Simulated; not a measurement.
**AgI: stress in a strained cell**

Aim: deform AgI (equal xx and yy strain of -1 %) and compute stress, forces and field gradients with LAPW, PAW and all-electron datasets made for the crystal.

Method: DFT PBEsol, scalar-relativistic.

## (1) The starting structure

Symmetry: Fm-3m, No. 225, cubic system. Conventional cell: a = 6.067 Å, b = 6.067 Å, c = 6.067 Å, α = 90.00°, β = 90.00°, γ = 90.00°. Ag (site symmetry m-3m) has 6 I at 3.03 Å as nearest neighbours. Around I (site symmetry m-3m) lie 6 Ag at 3.03 Å.

As a file:

```cif
data_structure
_symmetry_space_group_name_H-M 'P 1'
_symmetry_Int_Tables_number 1
_cell_length_a 4.2900
_cell_length_b 4.2900
_cell_length_c 4.2900
_cell_angle_alpha 60.000
_cell_angle_beta 60.000
_cell_angle_gamma 60.000
_cell_volume 55.83
loop_
_atom_site_label
_atom_site_type_symbol
_atom_site_fract_x
_atom_site_fract_y
_atom_site_fract_z
_atom_site_occupancy
Ag1 Ag 0.00000 0.00000 0.00000 1
I1 I 0.50000 0.50000 0.50000 1
```

Atoms are numbered in the order of the input: Ag1, I2.

## (2) The deformed structure

Space group Fm-3m before, I4/mmm after.

## (3) Full-potential LAPW

Contents of input.yaml:

```yaml
crystal:
  lattice:
    - [0.0, 3.003165, 3.0335]
    - [3.003165, 0.0, 3.0335]
    - [3.003165, 3.003165, 0.0]
  atoms:
    - { symbol: Ag, position: [0.0, 0.0, 0.0] }
    - { symbol: I, position: [0.5, 0.5, 0.5] }
kpoints:
  mp_grid: { grid: [8, 8, 8] }
  band_path:
    path:
      - [0.0, 0.0, 0.0]
      - [0.0, 0.5, 0.5]
      - [0.25, 0.75, 0.5]
      - [0.0, 0.5, 0.0]
      - [0.0, 0.0, 0.0]
      - [0.5, 0.5, 0.0]
      - [0.3725125, 0.6274875, 0.0]
      - [-0.3725125, 0.3725125, 0.0]
      - [0.0, 0.0, 0.0]
    npoints: 5
scf:
  occupations: { method: fermi_dirac, width: 0.02 }
hamiltonian:
  xc: pbesol
  pseudopotentials: { kind: all_electron, lapw: { basis_error: 0.00025 } }
output:
  forces: true
  stress: true
  eigenvalues: true
```

On the command line:

```console
dft run input.yaml --threads 1 --pin off --max-ram 3072MiB --backend cpu --events-out ev --progress --plain --runs-dir out
```

The program printed, shortened:

```text
LAPW: plane waves up to 8.020 Å⁻¹, error target 2.5e-4 eV per atom; small_component_spin mean_spin; Ag in spheres of 1.524 Å, 19 of its electrons in bands, Dirac shells []; I in spheres of 1.480 Å, 25 of its electrons in bands, Dirac shells []
[...]
Pseudopotentials: kind: all_electron
Pseudopotential: Ag, LAPW, valence charge 19, Koelling and Harmon's equation, gaussian nucleus
Pseudopotential: I, LAPW, valence charge 25, Koelling and Harmon's equation, gaussian nucleus
Functional definition: PBEsol
[...]
Crystal: 2 atoms, lattice volume = 54.718 Å³
Basis set: ecut = 245.03532986137225 eV, 491 PW (Γ), exchange–correlation at level 2
Bands: 27, of which v1, the nominal top of the filled ones, is band 22 counted from 1 (21 counted from 0)
Symmetry: 16 space group operations
Space group: I4/mmm (ITA 139), of the structure as read, at distance tolerance 3.8e-5 Å
k-points: 59 of 512
[...]
SCF iter   1: F=—  HF=-338149.686825 eV  |F-HF|=—  |Δ(HF+E_count)|=         —  Δρ=1.05e-2  dr2=1.12e-1  ethr=2.52e-4  ⟨swp⟩=3.0  Hψ=10621  notcnv=0
[...]
SCF iter   7: F=-338149.581104 eV  HF=-338149.581104 eV  |F-HF|=2.56e-9  |Δ(HF+E_count)|=   2.19e-8  Δρ=1.30e-6  dr2=7.46e-10  ethr=1.63e-10  ⟨swp⟩=2.7  Hψ=4681  notcnv=0
[...]
NSCF: frozen V_eff on 41 k-points
SCF converged after 7 iterations
Free energy (F): -338149.581104 eV
[...]
E sigma→0 (E₀):  -338149.581104 eV
Entropy (-TS):   -0.000000 eV (-0.000 meV/atom)
Fermi energy:    11.788551 eV
[...]
--- Forces (eV/Å), atoms counted from 1 ---
  atom   1  Ag    -0.00000000    -0.00000000     0.00000000
  atom   2  I      0.00000000     0.00000000     0.00000000
[...]
--- Stress (GPa, compression-positive) ---
       -0.783705       0.000000       0.000000
        0.000000      -0.783705       0.000000
        0.000000       0.000000      -1.115092
  P = ⅓ Tr σ = -0.8942 GPa (-8.942 kbar)
--- Band table (eV; the first three rows and the last of 59) ---
[...]
```

It took 46 s on 1 thread of Arm Neoverse N1, shared host; peak memory 0.45 GiB.

Read from it: pressure -0.89 GPa; gap 0.40 eV, indirect from N to X.

## (4) PAW with frozen cores

Contents of input.yaml:

```yaml
crystal:
  lattice:
    - [0.0, 3.003165, 3.0335]
    - [3.003165, 0.0, 3.0335]
    - [3.003165, 3.003165, 0.0]
  atoms:
    - { symbol: Ag, position: [0.0, 0.0, 0.0] }
    - { symbol: I, position: [0.5, 0.5, 0.5] }
kpoints:
  mp_grid: { grid: [8, 8, 8] }
scf:
  occupations: { method: fermi_dirac, width: 0.02 }
hamiltonian:
  xc: pbesol
  pseudopotentials: { kind: paw }
output:
  forces: true
  stress: true
  eigenvalues: true
  efg: { contact_densities: true }
```

On the command line:

```console
dft run input.yaml --threads 1 --pin off --max-ram 3072MiB --backend cpu --events-out ev --progress --plain --runs-dir out
```

The program printed, shortened:

```text
Ag, I: output.efg is read without spin–orbit coupling, which moves field gradients at and beside such atoms by some per cent and up to a factor of two; PAW files take it under magnetization.noncollinear and magnetization.spin_orbit
[...]
Pseudopotentials: kind: paw
Pseudopotential: Ag, paw, valence charge 19, recommended cutoff 420 eV (normal)
Pseudopotential: I, paw, valence charge 17, recommended cutoff 420 eV (normal)
Functional definition: PBEsol
[...]
Crystal: 2 atoms, lattice volume = 54.718 Å³
Basis set: ecut = 420 eV, 1067 PW (Γ), exchange–correlation on 60×60×60 points (8 copies of the dense FFT grid, shifted against one another)
Bands: 22, of which v1, the nominal top of the filled ones, is band 18 counted from 1 (17 counted from 0)
Symmetry: 16 space group operations
Space group: I4/mmm (ITA 139), of the structure as read, at distance tolerance 3.8e-5 Å
k-points: 59 of 512
[...]
Free energy (F): -14954.816277 eV
[...]
E sigma→0 (E₀):  -14954.816277 eV
Entropy (-TS):   -0.000000 eV (-0.000 meV/atom)
Fermi energy:    10.155050 eV
[...]
--- Forces (eV/Å), atoms counted from 1 ---
  atom   1  Ag    -0.00000000     0.00000000     0.00000000
  atom   2  I      0.00000000    -0.00000000    -0.00000000
[...]
--- Stress (GPa, compression-positive) ---
       -0.791626       0.000000       0.000000
        0.000000      -0.791626       0.000000
        0.000000       0.000000      -1.122850
  P = ⅓ Tr σ = -0.9020 GPa (-9.020 kbar)
--- PAW observables at the nuclei: V_zz in 10²¹ V/m², potentials from the cell's mean, atoms counted from 1 ---
  atom   1  Ag V_zz =    +0.427616   η = 0.0000   by run symmetry: allowed
            electrostatic potential = -7476.994068 V   contact ρ = 946951.310646 e/Å³
  atom   2  I  V_zz =    -1.435968   η = 0.0000   by run symmetry: allowed
            electrostatic potential = -8890.724999 V   contact ρ = 1601691.615225 e/Å³
--- Band table (eV; the first three rows and the last of 59) ---
[... band rows left out ...]
[...]
```

It took 8.9 s on 1 thread of Arm Neoverse N1, shared host; peak memory 0.41 GiB.

Read from it: pressure -0.90 GPa; gap on the k mesh 0.40 eV; Vzz Ag1 0.43 (η = 0.00), I2 -1.44 (η = 0.00) (10²¹ V/m²).

## (5) Datasets made for this crystal

input.yaml: that of step 4 with these lines changed.

```diff
@@ -14,3 +14,3 @@
   xc: pbesol
-  pseudopotentials: { kind: paw }
+  pseudopotentials: { kind: all_electron, datasets: crystal }
 output:
```

On the command line:

```console
dft run input.yaml --threads 1 --pin off --max-ram 3072MiB --backend cpu --events-out ev --progress --plain --runs-dir out
```

The program printed, shortened:

```text
[...]
Ag, I: output.efg is read without spin–orbit coupling, which moves field gradients at and beside such atoms by some per cent and up to a factor of two; PAW files take it under magnetization.noncollinear and magnetization.spin_orbit
[...]
Pseudopotentials: kind: all_electron
Pseudopotential: Ag, paw, valence charge 19, recommended cutoff 240 eV (normal), Koelling and Harmon's equation, gaussian nucleus
Pseudopotential: I, paw, valence charge 17, recommended cutoff 240 eV (normal), Koelling and Harmon's equation, gaussian nucleus
Functional definition: PBEsol
[...]
Crystal: 2 atoms, lattice volume = 54.718 Å³
Basis set: ecut = 240 eV, 459 PW (Γ), exchange–correlation on 48×48×48 points (8 copies of the dense FFT grid, shifted against one another)
Bands: 13, of which v1, the nominal top of the filled ones, is band 9 counted from 1 (8 counted from 0)
[...]
  atom   1  Ag    -0.00000000     0.00000000     0.00000000
  atom   2  I      0.00000000     0.00000000     0.00000000
[...]
--- Stress (GPa, compression-positive) ---
       -0.784080       0.000000       0.000000
        0.000000      -0.784080       0.000000
        0.000000       0.000000      -1.115596
  P = ⅓ Tr σ = -0.8946 GPa (-8.946 kbar)
  It holds what live shells' own plane waves past their cutoff add
--- PAW observables at the nuclei: V_zz in 10²¹ V/m², potentials from the cell's mean, atoms counted from 1 ---
  atom   1  Ag V_zz =    +0.438734   η = 0.0000   by run symmetry: allowed
            electrostatic potential = -7475.048712 V   contact ρ = 946944.962766 e/Å³
  atom   2  I  V_zz =    -1.443440   η = 0.0000   by run symmetry: allowed
            electrostatic potential = -8888.714513 V   contact ρ = 1601485.705019 e/Å³
--- Band table (eV; the first three rows and the last of 59) ---
  k-point 0: bands = ["-1.7330", "8.1104", "8.1215", "8.1483", "8.1713", "8.1713", "10.0570", "10.0570", "10.0968", "12.4619", "19.6225"]
[...]
```

It took 17 s on 1 thread of Arm Neoverse N1, shared host; peak memory 0.51 GiB.

This run gives: pressure -0.89 GPa; gap on the k mesh 0.40 eV; Vzz Ag1 0.44 (η = 0.00), I2 -1.44 (η = 0.00) (10²¹ V/m²).

## (6) Side by side

Stress (GPa, compression positive):

```
          method     xx     yy     zz    yz    xz    xy
            LAPW  -0.78  -0.78  -1.12  0.00  0.00  0.00
             PAW  -0.79  -0.79  -1.12  0.00  0.00  0.00
crystal datasets  -0.78  -0.78  -1.12  0.00  0.00  0.00
```

| method | pressure (GPa) | gap on the k mesh (eV) | Vzz Ag1 (10²¹ V/m²) | Vzz I2 (10²¹ V/m²) | SCF cycles, all passes |
| --- | --- | --- | --- | --- | --- |
| LAPW | -0.89 | 0.40 | – | – | 7 |
| PAW | -0.90 | 0.40 | 0.43 | -1.44 | 6 |
| crystal datasets | -0.89 | 0.40 | 0.44 | -1.44 | 8 |

## (7) What came out

| quantity | value |
| --- | --- |
| pressure | LAPW -0.89, PAW -0.90, crystal datasets -0.89 GPa |
| largest shear or deviatoric stress (LAPW) | 0.22 GPa |

The largest part of the stress beyond the pressure is 0.22 GPa in size, in the zz component; the atoms are carried along and not relaxed. No run of the undeformed cell stands beside it, so the pressure holds what the given cell had before the change. PAW: stress within 0.01 GPa of LAPW. Crystal datasets: stress within 0.01 GPa of LAPW. Spin-orbit coupling is left out, though the cell holds I; in elements this heavy it can shift bands and gaps by tenths of an eV.
